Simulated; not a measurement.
# LiNbO2: field gradients as cell or settings change, part 3 of 4

Aim: follow the field gradients at the nuclei of LiNbO2 through further changes. The cell is a deposited structure from the Crystallography Open Database (COD). Its positions were relaxed in an earlier run. Planned: ions relaxed at fixed cell; a check of accuracy; functional r2SCAN at the relaxed positions; a check of chi_scale.

DFT, PBE, plane-wave PAW, default files, scalar-relativistic, frozen cores, as far as a step names no other. The steps go on from the part before.

**4. Functional r2SCAN at the relaxed positions**

File input.yaml:

```yaml
crystal:
  lattice:
    - [2.9209999115, 0.0, 0.0]
    - [-1.4604999557, 2.5296601278, 0.0]
    - [0.0, 0.0, 10.459]
  atoms:
    - { symbol: Li, position: [0.0, 0.0, 0.0] }
    - { symbol: Li, position: [0.0, 0.0, 0.5] }
    - { symbol: Nb, position: [0.3333333333, 0.6666666667, 0.75], spin: 2.0 }
    - { symbol: Nb, position: [0.6666666667, 0.3333333333, 0.25], spin: 2.0 }
    - { symbol: O, position: [0.3333333333, 0.6666666667, 0.1232868518] }
    - { symbol: O, position: [0.6666666667, 0.3333333333, 0.6232868518] }
    - { symbol: O, position: [0.3333333333, 0.6666666667, 0.3767131482] }
    - { symbol: O, position: [0.6666666667, 0.3333333333, 0.8767131482] }
magnetization:
  spin_polarized: true
kpoints:
  mp_grid: { grid: [12, 12, 3] }
scf:
  occupations: { method: fermi_dirac, width: 0.02 }
hamiltonian:
  xc: r2scan
  pseudopotentials: { kind: paw, frozen_core: stored }
output:
  forces: true
  stress: true
  populations: true
  efg: { quadrupole_moments_barn: { Li: -0.0401, Nb: -0.32, O: -0.02558 } }
```

Launch:

```sh
$ dft run input.yaml --threads 1 --pin off --max-ram 3072MiB --backend cpu --events-out ev --progress --plain --runs-dir out
```

Output:

```text
Warning: RAYON_NUM_THREADS=1 ignored (pool sized by the plan → 1); use --threads N
Nb: output.efg is read without spin–orbit coupling, which moves field gradients at and beside such atoms by some per cent and up to a factor of two; PAW files take it under magnetization.noncollinear and magnetization.spin_orbit
Engine: dft, x86_64-unknown-linux-gnu
Pseudopotentials: kind: paw
Pseudopotential: Li, paw, valence charge 3, recommended cutoff 500 eV (meta_gga), Li.paw
Pseudopotential: Nb, paw, valence charge 13, recommended cutoff 500 eV (meta_gga), Nb.paw
Pseudopotential: O, paw, valence charge 6, recommended cutoff 500 eV (meta_gga), O.paw
Functional definition: r2SCAN
  parameter k0 = 0.174
  parameter k1 = 0.065
  parameter a1 = 4.9479
  exchange = r2scan_x(k0 = k0, k1 = k1, a1 = a1)
  correlation = r2scan_c
Crystal: 8 atoms, lattice volume = 77.283 Å³
Basis set: ecut = 500 eV, 1983 PW (Γ), exchange–correlation on 96×96×320 points (64 copies of the dense FFT grid, shifted against one another)
Bands: 38, of which v1, the nominal top of the filled ones, is band 28 counted from 1 (27 counted from 0)
Symmetry: 24 space group operations
Space group: P63/mmc (ITA 194), of the structure as read, at distance tolerance 4.3e-5 Å
Magnetic group: BNS 194.263 (UNI 1493), of the structure as read, at distance tolerance 4.3e-5 Å
k-points: 38 of 432
Non-local potential: Li, projectors of the file, l = 0: 3, l = 1: 2, l = 2: 1
Non-local potential: Nb, projectors of the file, l = 0: 3, l = 1: 2, l = 2: 2, l = 3: 1
Non-local potential: O, projectors of the file, l = 0: 2, l = 1: 2, l = 2: 1
PAW form: soft (Blöchl's): semilocal exchange-correlation on the pseudo side does not see the compensation charge
PAW frozen core: Nb, as the file was generated: the input asks for it (`frozen_core: stored`)
PAW frozen core: O, as the file was generated: the input asks for it (`frozen_core: stored`)
PAW one-centre angular grid: Li, 302 points (default); XC on 327 of its mesh's 2665 points in the sphere
PAW one-centre angular grid: Nb, 590 points (default); XC on 160 Gauss nodes
PAW one-centre angular grid: O, 302 points (default); XC on 160 Gauss nodes
Initial density: superposition of atomic densities (chi_scale 0.1, normalization cell, long waves kept (reshape's long-wave potential 0.14 eV rms))
Starting moments: Σ|m| = 4 μB on 2 of 8 sites
Initial wavefunctions: pseudopotential atomic-orbital guess
Functional: x = r2scan, c = r2scan; τ floored in thin density (d = 2e-4 eV/Å³)
iter 1 solved again at ethr=2.68e-3 eV; its pass at ethr=3.10e-3 eV (dr2=1.50e0 eV) is discarded
SCF iter   1: F=—  HF=-11818.677794 eV  |F-HF|=—  |Δ(HF+E_count)|=         —  Δρ=4.69e-2 (↑4.63e-2 ↓4.69e-2)  dr2=1.43e0  dr2_τ=2.01e-1  dr2_m=1.08e0  M=0.050 μB ∫|m|=1.411 μB  β_m=0.30  ethr=2.68e-3  ⟨swp⟩=2.1  Hψ=16833  notcnv=0
Mixer restart at iter 1: flushing history
preconditioner: auto → Kerker (q_TF=auto, 2.586 Å⁻¹)  [metal: Δε(μ)=0.008 eV  Ē_g=12.787 eV  σ=0.020 eV  W_gap=0.10  n_scr=26 (ndim 8)  ℏωp=25.3 eV  f_vac=0.000  D(μ)=1.27/eV (n_scr^D=4)]
spin=Collinear: Kerker preconditioning applied to the charge; magnetization (m = ρ↑ − ρ↓) channel mixes plain (no charge-response kernel on spin).
SCF iter   2: F=—  HF=-11819.895471 eV  |F-HF|=—  |Δ(HF+E_count)|=    1.22e0  Δρ=3.56e-2 (↑3.47e-2 ↓3.56e-2)  dr2=9.95e-1  dr2_τ=1.48e-2  dr2_m=5.76e-1  M=0.000 μB ∫|m|=1.216 μB  β_m=0.30  ethr=2.55e-3  ⟨swp⟩=2.4  Hψ=4659  notcnv=0  defer=68  κ⁻¹=1.0e0(r=1)
preconditioner: auto → Resta (q_TF=auto, 2.586 Å⁻¹)  ε∞=4.9  [insulator: Δε(μ)=0.196 eV  Ē_g=12.768 eV  σ=0.020 eV  W_gap=0.98  n_scr=26 (ndim 8)  ℏωp=25.3 eV  f_vac=0.000  D(μ)=0.00/eV (n_scr^D=0)  ε∞_Penn≈4.9]
spin=Collinear: Resta preconditioning applied to the charge; magnetization (m = ρ↑ − ρ↓) channel mixes plain (no charge-response kernel on spin).
SCF iter   3: F=—  HF=-11821.845628 eV  |F-HF|=—  |Δ(HF+E_count)|=    1.95e0  Δρ=1.56e-2 (↑1.56e-2 ↓1.32e-2)  dr2=2.94e-1  dr2_τ=6.97e-3  dr2_m=7.82e-2  M=0.000 μB ∫|m|=0.706 μB  β_m=0.30  ethr=1.78e-3  ⟨swp⟩=2.0  Hψ=3898  notcnv=0  defer=172  κ⁻¹=2.2e-1(r=2)
SCF iter   4: F=—  HF=-11822.276690 eV  |F-HF|=—  |Δ(HF+E_count)|=         —  Δρ=1.16e-2 (↑1.16e-2 ↓7.57e-3)  dr2=6.89e-2  dr2_τ=1.52e-3  dr2_m=5.42e-2  M=0.000 μB ∫|m|=0.272 μB  β_m=0.30  ethr=5.25e-4  ⟨swp⟩=3.0  Hψ=5465  notcnv=0  defer=172  κ⁻¹=2.2e-1(r=2)
SCF iter   5: F=—  HF=-11822.282966 eV  |F-HF|=—  |Δ(HF+E_count)|=   6.28e-3  Δρ=8.45e-3 (↑8.45e-3 ↓6.55e-3)  dr2=3.38e-2  dr2_τ=8.95e-4  dr2_m=3.30e-2  M=0.000 μB ∫|m|=0.220 μB  β_m=0.30  ethr=1.23e-4  ⟨swp⟩=2.3  Hψ=3881  notcnv=0  defer=172  κ⁻¹=1.4e-2(r=3)
SCF iter   6: F=—  HF=-11822.300225 eV  |F-HF|=—  |Δ(HF+E_count)|=   1.73e-2  Δρ=3.23e-3 (↑1.51e-3 ↓3.23e-3)  dr2=3.97e-3  dr2_τ=1.45e-4  dr2_m=3.19e-3  M=0.000 μB ∫|m|=0.084 μB  β_m=0.33  ethr=6.04e-5  ⟨swp⟩=2.2  Hψ=5418  notcnv=0  defer=164  κ⁻¹=4.8e-4(r=4)
SCF iter   7: F=—  HF=-11822.310342 eV  |F-HF|=—  |Δ(HF+E_count)|=   1.01e-2  Δρ=1.03e-3 (↑7.54e-4 ↓1.03e-3)  dr2=1.08e-3  dr2_τ=1.97e-5  dr2_m=4.35e-4  M=0.000 μB ∫|m|=0.037 μB  β_m=0.33  ethr=7.10e-6  ⟨swp⟩=2.4  Hψ=4982  notcnv=0  defer=164  κ⁻¹=1.4e-4(r=5)
SCF iter   8: F=—  HF=-11822.311552 eV  |F-HF|=—  |Δ(HF+E_count)|=   1.21e-3  Δρ=5.97e-4 (↑5.97e-4 ↓3.60e-4)  dr2=4.77e-4  dr2_τ=7.16e-6  dr2_m=6.95e-5  M=0.000 μB ∫|m|=0.017 μB  β_m=0.30  ethr=1.93e-6  ⟨swp⟩=2.4  Hψ=4754  notcnv=0  defer=164  κ⁻¹=8.1e-5(r=6)
SCF iter   9: F=—  HF=-11822.311502 eV  |F-HF|=—  |Δ(HF+E_count)|=   4.94e-5  Δρ=1.41e-4 (↑1.41e-4 ↓1.08e-4)  dr2=2.16e-5  dr2_τ=8.24e-7  dr2_m=1.72e-6  M=0.000 μB ∫|m|=0.002 μB  β_m=0.30  ethr=8.51e-7  ⟨swp⟩=2.0  Hψ=4397  notcnv=0  defer=164  κ⁻¹=9.9e-6(r=7)
SCF iter  10: F=—  HF=-11822.311529 eV  |F-HF|=—  |Δ(HF+E_count)|=   2.66e-5  Δρ=8.07e-5 (↑8.07e-5 ↓7.54e-5)  dr2=6.96e-6  dr2_τ=1.96e-7  dr2_m=1.73e-6  M=0.000 μB ∫|m|=0.002 μB  β_m=0.30  ethr=3.85e-8  ⟨swp⟩=2.5  Hψ=4400  notcnv=0  defer=164  κ⁻¹=1.5e-6(r=8)
SCF iter  11: F=—  HF=-11822.311559 eV  |F-HF|=—  |Δ(HF+E_count)|=   3.04e-5  Δρ=6.31e-5 (↑4.15e-5 ↓6.31e-5)  dr2=1.16e-5  dr2_τ=2.11e-7  dr2_m=1.30e-7  M=0.000 μB ∫|m|=0.000 μB  β_m=0.30  ethr=1.24e-8  ⟨swp⟩=2.0  Hψ=4712  notcnv=0  defer=164  κ⁻¹=6.1e-7(r=8)
SCF iter  12: F=—  HF=-11822.311560 eV  |F-HF|=—  |Δ(HF+E_count)|=   6.90e-7  Δρ=2.77e-5 (↑2.64e-5 ↓2.77e-5)  dr2=2.68e-6  dr2_τ=3.34e-8  dr2_m=6.63e-8  M=0.000 μB ∫|m|=0.000 μB  β_m=0.30  ethr=1.24e-8  ⟨swp⟩=2.0  Hψ=3555  notcnv=0  defer=164  κ⁻¹=3.5e-7(r=8)
SCF iter  13: F=—  HF=-11822.311562 eV  |F-HF|=—  |Δ(HF+E_count)|=   1.69e-6  Δρ=5.03e-6 (↑5.03e-6 ↓4.42e-6)  dr2=4.21e-8  dr2_τ=1.38e-9  dr2_m=8.14e-9  M=0.000 μB ∫|m|=0.000 μB  β_m=0.30  ethr=4.78e-9  ⟨swp⟩=2.0  Hψ=4033  notcnv=0  defer=164  κ⁻¹=8.6e-8(r=8)
SCF iter  14: F=—  HF=-11822.311562 eV  |F-HF|=—  |Δ(HF+E_count)|=   4.75e-8  Δρ=3.03e-6 (↑3.03e-6 ↓2.78e-6)  dr2=6.13e-9  dr2_τ=3.34e-10  dr2_m=2.64e-9  M=0.000 μB ∫|m|=0.000 μB  β_m=0.30  ethr=7.51e-11  ⟨swp⟩=2.0  Hψ=4416  notcnv=0  defer=164  κ⁻¹=3.6e-7(r=8)
SCF iter  15: F=—  HF=-11822.311562 eV  |F-HF|=—  |Δ(HF+E_count)|=   4.15e-9  Δρ=1.27e-6 (↑1.27e-6 ↓1.27e-6)  dr2=9.57e-10  dr2_τ=5.30e-11  dr2_m=6.19e-10  M=0.000 μB ∫|m|=0.000 μB  β_m=0.30  ethr=1.09e-11  ⟨swp⟩=2.0  Hψ=5016  notcnv=0  defer=164  κ⁻¹=7.7e-7(r=8)
SCF iter  16: F=—  HF=-11822.311562 eV  |F-HF|=—  |Δ(HF+E_count)|=   1.44e-9  Δρ=3.61e-7 (↑3.61e-7 ↓2.73e-7)  dr2=9.59e-11  dr2_τ=5.29e-12  dr2_m=2.74e-11  M=0.000 μB ∫|m|=0.000 μB  β_m=0.30  ethr=1.71e-12  ⟨swp⟩=2.0  Hψ=5016  notcnv=0  defer=164  κ⁻¹=6.3e-8(r=8)
SCF iter  17: F=-11822.311562 eV  HF=-11822.311562 eV  |F-HF|=0.00e0  |Δ(HF+E_count)|=  8.37e-11  Δρ=2.17e-7 (↑2.17e-7 ↓2.06e-7)  dr2=5.90e-11  dr2_τ=2.19e-12  dr2_m=1.10e-11  M=0.000 μB ∫|m|=0.000 μB  ethr=1.00e-12  ⟨swp⟩=6.8  Hψ=8078  notcnv=0
SCF 1 converged in 17 iterations: F = -11822.311562 eV  dr2 = 5.90e-11
WARN: the starting moments were not kept: the SCF closed with an absolute magnetisation of 6.6e-6 μB, where they sum to 4 μB in size (2 sites). That is at most 0.1 of that sum. Measured as dr2_m measures the in/out step, that magnetisation stands 5.2e-12 eV from none, at or under the dr2_threshold of 1.0e-7 eV: it is no larger than a step whose dr2_m would equal this threshold. The system may hold no moment; this SCF shows only that its start led to no more than that. To try another start: raise the starting moments (crystal.atoms[].spin, magnetization.per_species, magnetization.initial_magnetization, or on a non-collinear deck that types none of these the spinor_matrix: blocks that start its atoms; where the total moment is fixed, keep their sum and leave initial_magnetization as it is; typed ones take the place of any that the run laid by itself, positive ones on a crystal's lanthanoids without a Hubbard term where scf.initial_density.shell_occupations: [] is typed) or, if the notice of its spin-set hold's release reads "site moments contracting" or "site moments show no strong build", lengthen the hold (scf.mixing.spin_hold: { on: { confirm: 4 } }). Each may lead to a state that holds a moment. A second SCF, from the converged charge density, with the starting moments and any scf.initial_density.shell_occupations laid on it anew, would have followed, and was not run: the deck does not ask for one (magnetization.retry_lost_moments is false, the default). To let it run, set magnetization.retry_lost_moments: true and run the deck again, where that key's refused combinations let it; where memory then withholds it, that run's warning says so.
this state was not tested for a lower state beside it, because the mixer in use, unlike msr1, does not test its closes by its own steps (another_mixer; see scf.mixing.algorithm and scf.lower_state_search)
SCF converged after 17 iterations
Magnetization: 0.0000 μB (28.0000 up, 28.0000 down)
Absolute magnetization: 0.0000 μB (∫|ρ↑−ρ↓|, with the PAW one-centre terms)
Spin contamination: 0.0000 ħ² per cell (⟨S²⟩ above its minimum at these occupations)
Per-site moments (μB) at R_I (Å): [(3.0860794379569176e-8, 0.8757035927092637), (3.086079439118521e-8, 0.8757035927092635), (5.467548424029933e-7, 0.8847602111315783), (5.467548424348144e-7, 0.8847602111315783), (-4.083723989648603e-7, 0.8757035927092637), (-4.0837239899286927e-7, 0.8757035927092637), (-4.083723989882928e-7, 0.8757035927092635), (-4.083723989854408e-7, 0.8757035927092637)]
Free energy (F): -11822.311562 eV
Harris-Foulkes:  -11822.311562 eV  (|F-HF|=0.00e0)
Internal energy: -11822.311562 eV  (E = F + TS)
E sigma→0 (E₀):  -11822.311562 eV
Fermi energy:    14.041107 eV
--- Per-component energies (eV) ---
  E_band       = -387.714370
  E_kinetic    = 1544.048232
  E_local      = -3258.964298  (includes V_loc(G=0)·N_el)
  E_nonlocal   = 357.276047
  E_hartree    = 1118.671927
  E_xc         = -658.914545
  E_vxc        = -932.004525  (∫ρ·V_xc dr)
  E_paw        = -6862.609247  (= ΣΔE_a)
  E_vpaw       = -393.754235  (= ΣTr[D̂ρ^β])
  E_aug_tail   = 0.003614  (compensation charges beyond the density's cutoff)
  E_vtau       = 58.336867  (kinetic-family band-sum trace: ∫τ·v_τ [+ j·A + Jᵃ·Aᵃ] dr)
  E_ewald      = -4061.823293
  E_smearing   = -0.000000  (= −TS)
  E_closure    = -0.000000  (closes the sum)
  Σ components = -11822.311562   (vs F -11822.311562, Δ=0.00e0)
--- Forces (eV/Å), atoms counted from 1 ---
  atom   1  Li     0.00000000    -0.00000000     0.00000000
  atom   2  Li    -0.00000000    -0.00000000     0.00000000
  atom   3  Nb     0.00000000    -0.00000000     0.00000000
  atom   4  Nb    -0.00000000     0.00000000     0.00000000
  atom   5  O      0.00000000     0.00000000     0.12351788
  atom   6  O     -0.00000000    -0.00000000     0.12351788
  atom   7  O      0.00000000     0.00000000    -0.12351788
  atom   8  O     -0.00000000    -0.00000000    -0.12351788
  max |Σ_I F_I| component: 1.85e-17 eV/Å
--- Stress (GPa, compression-positive) ---
       -3.872438       0.000000       0.000000
        0.000000      -3.872438       0.000000
        0.000000       0.000000      -2.020506
  P = ⅓ Tr σ = -3.2551 GPa (-32.551 kbar)
--- PAW observables at the nuclei: V_zz in 10²¹ V/m², potentials from the cell's mean, atoms counted from 1 ---
  atom   1  Li V_zz =    +0.038341   η = 0.0000   by run symmetry: allowed   C_q = -0.0372 MHz
            electrostatic potential = -175.691574 V   contact ρ = 93.983380 e/Å³   contact ρ_s (e/Å³): all electrons +0.000000, valence +0.000000
  atom   2  Li V_zz =    +0.038341   η = 0.0000   by run symmetry: allowed   C_q = -0.0372 MHz
            electrostatic potential = -175.691574 V   contact ρ = 93.983380 e/Å³   contact ρ_s (e/Å³): all electrons +0.000000, valence +0.000000
  atom   3  Nb V_zz =    +3.336049   η = 0.0000   by run symmetry: allowed   C_q = -25.8129 MHz
            electrostatic potential = -6137.077393 V   contact ρ = 540513.832969 e/Å³   contact ρ_s (e/Å³): all electrons -0.000023, valence -0.000022
  atom   4  Nb V_zz =    +3.336049   η = 0.0000   by run symmetry: allowed   C_q = -25.8129 MHz
            electrostatic potential = -6137.077393 V   contact ρ = 540513.832969 e/Å³   contact ρ_s (e/Å³): all electrons -0.000023, valence -0.000022
  atom   5  O  V_zz =    -1.898807   η = 0.0000   by run symmetry: allowed   C_q = +1.1745 MHz
            electrostatic potential = -626.926820 V   contact ρ = 2151.633358 e/Å³   contact ρ_s (e/Å³): all electrons -0.000007, valence -0.000007
  atom   6  O  V_zz =    -1.898807   η = 0.0000   by run symmetry: allowed   C_q = +1.1745 MHz
            electrostatic potential = -626.926820 V   contact ρ = 2151.633358 e/Å³   contact ρ_s (e/Å³): all electrons -0.000007, valence -0.000007
  atom   7  O  V_zz =    -1.898807   η = 0.0000   by run symmetry: allowed   C_q = +1.1745 MHz
            electrostatic potential = -626.926820 V   contact ρ = 2151.633358 e/Å³   contact ρ_s (e/Å³): all electrons -0.000007, valence -0.000007
  atom   8  O  V_zz =    -1.898807   η = 0.0000   by run symmetry: allowed   C_q = +1.1745 MHz
            electrostatic potential = -626.926820 V   contact ρ = 2151.633358 e/Å³   contact ρ_s (e/Å³): all electrons -0.000007, valence -0.000007
--- Band table (eV; the first three rows and the last of 76) ---
  k-point 0 ↑: bands = ["-44.5216", "-44.5215", "-34.0968", "-34.0965", "-20.1501", "-20.1487", "-19.2402", "-19.2402", "-19.2402", "-19.2402", "-8.4008", "-8.2130", "-7.2299", "-6.9964", "4.9681", "5.9142", "7.7529", "7.8597", "7.8597", "7.9050", "7.9050", "8.5589", "8.5589", "8.6460", "8.6460", "9.3465", "12.7275", "13.1529", "14.9579", "14.9579", "15.0435", "15.0435", "16.4279", "16.4279", "16.5160", "16.5160", "16.5893", "16.6060"]
  k-point 1 ↑: bands = ["-44.5215", "-44.5215", "-34.0967", "-34.0966", "-20.1498", "-20.1491", "-19.2402", "-19.2402", "-19.2402", "-19.2402", "-8.3599", "-8.2672", "-7.1644", "-7.0488", "5.1429", "5.5879", "7.8701", "7.8701", "7.8927", "7.8927", "8.2162", "8.5816", "8.5816", "8.6251", "8.6251", "8.9798", "12.8673", "13.0745", "14.9793", "14.9793", "15.0221", "15.0221", "16.4496", "16.4496", "16.4937", "16.4937", "16.5907", "16.5993"]
  k-point 2 ↑: bands = ["-44.5090", "-44.5089", "-34.0952", "-34.0949", "-20.1252", "-20.1238", "-19.3410", "-19.3410", "-19.2597", "-19.2597", "-8.3200", "-8.1318", "-7.2508", "-7.0228", "5.0844", "6.0438", "7.5409", "7.6161", "7.6944", "7.9249", "7.9931", "8.3100", "8.4424", "8.5526", "8.7318", "9.3918", "12.6629", "12.8635", "15.0251", "15.0354", "15.1289", "15.1434", "16.2837", "16.3616", "16.5660", "16.6439", "16.9509", "17.0821"]
  k-point 37 ↓: bands = ["-44.3063", "-44.3063", "-34.0699", "-34.0698", "-20.3017", "-20.3017", "-20.0756", "-20.0755", "-19.7112", "-19.7112", "-7.5210", "-7.5210", "-7.0405", "-7.0405", "5.4220", "5.4394", "6.4544", "6.4544", "6.8846", "6.8846", "7.2409", "7.2717", "7.9401", "7.9401", "8.3651", "8.3651", "12.5181", "12.5349", "15.3484", "15.3484", "17.4020", "17.4020", "17.6102", "17.6102", "17.6311", "17.7415", "22.7104", "22.7104"]
--- Löwdin populations: 8 sites ---
  site symbol       q [e]    m [muB]
     0     Li      2.2533     0.0000
     1     Li      2.2533     0.0000
     2     Nb     12.0575     0.0000
     3     Nb     12.0575     0.0000
     4      O      6.7685    -0.0000
     5      O      6.7685    -0.0000
     6      O      6.7685    -0.0000
     7      O      6.7685    -0.0000
  spilling = 0.005431 (of n_electrons = 56.000000)
```

It took 2.2 min on 1 thread of Intel Xeon at 2.50GHz (Skylake/Cascade Lake), shared host; peak memory 0.75 GiB.

At the end: gap on the mesh 1.81 eV, largest force 0.124 eV/Å, pressure -3.3 GPa.

Against step 2 (V_zz in 10²¹ V/m²):

| site | atoms | V_zz, PBE, rigid cores | V_zz, r2SCAN, rigid cores | η, PBE, rigid cores | η, r2SCAN, rigid cores |
| --- | --- | --- | --- | --- | --- |
| Li | 1, 2 | 0.024 | 0.038 | 0.00 | 0.00 |
| Nb | 3, 4 | 4.15 | 3.34 | 0.00 | 0.00 |
| O | 5, 6, 7, … | -1.84 | -1.90 | 0.00 | 0.00 |

The sizes of the gradients above 0.15 moved by 20 % at Nb (4.15 to 3.34). The cutoff follows the datasets, from 420 to 500 eV. With rigid cores the core electrons don't respond to the crystal's field.

[end of part 3 of 4]
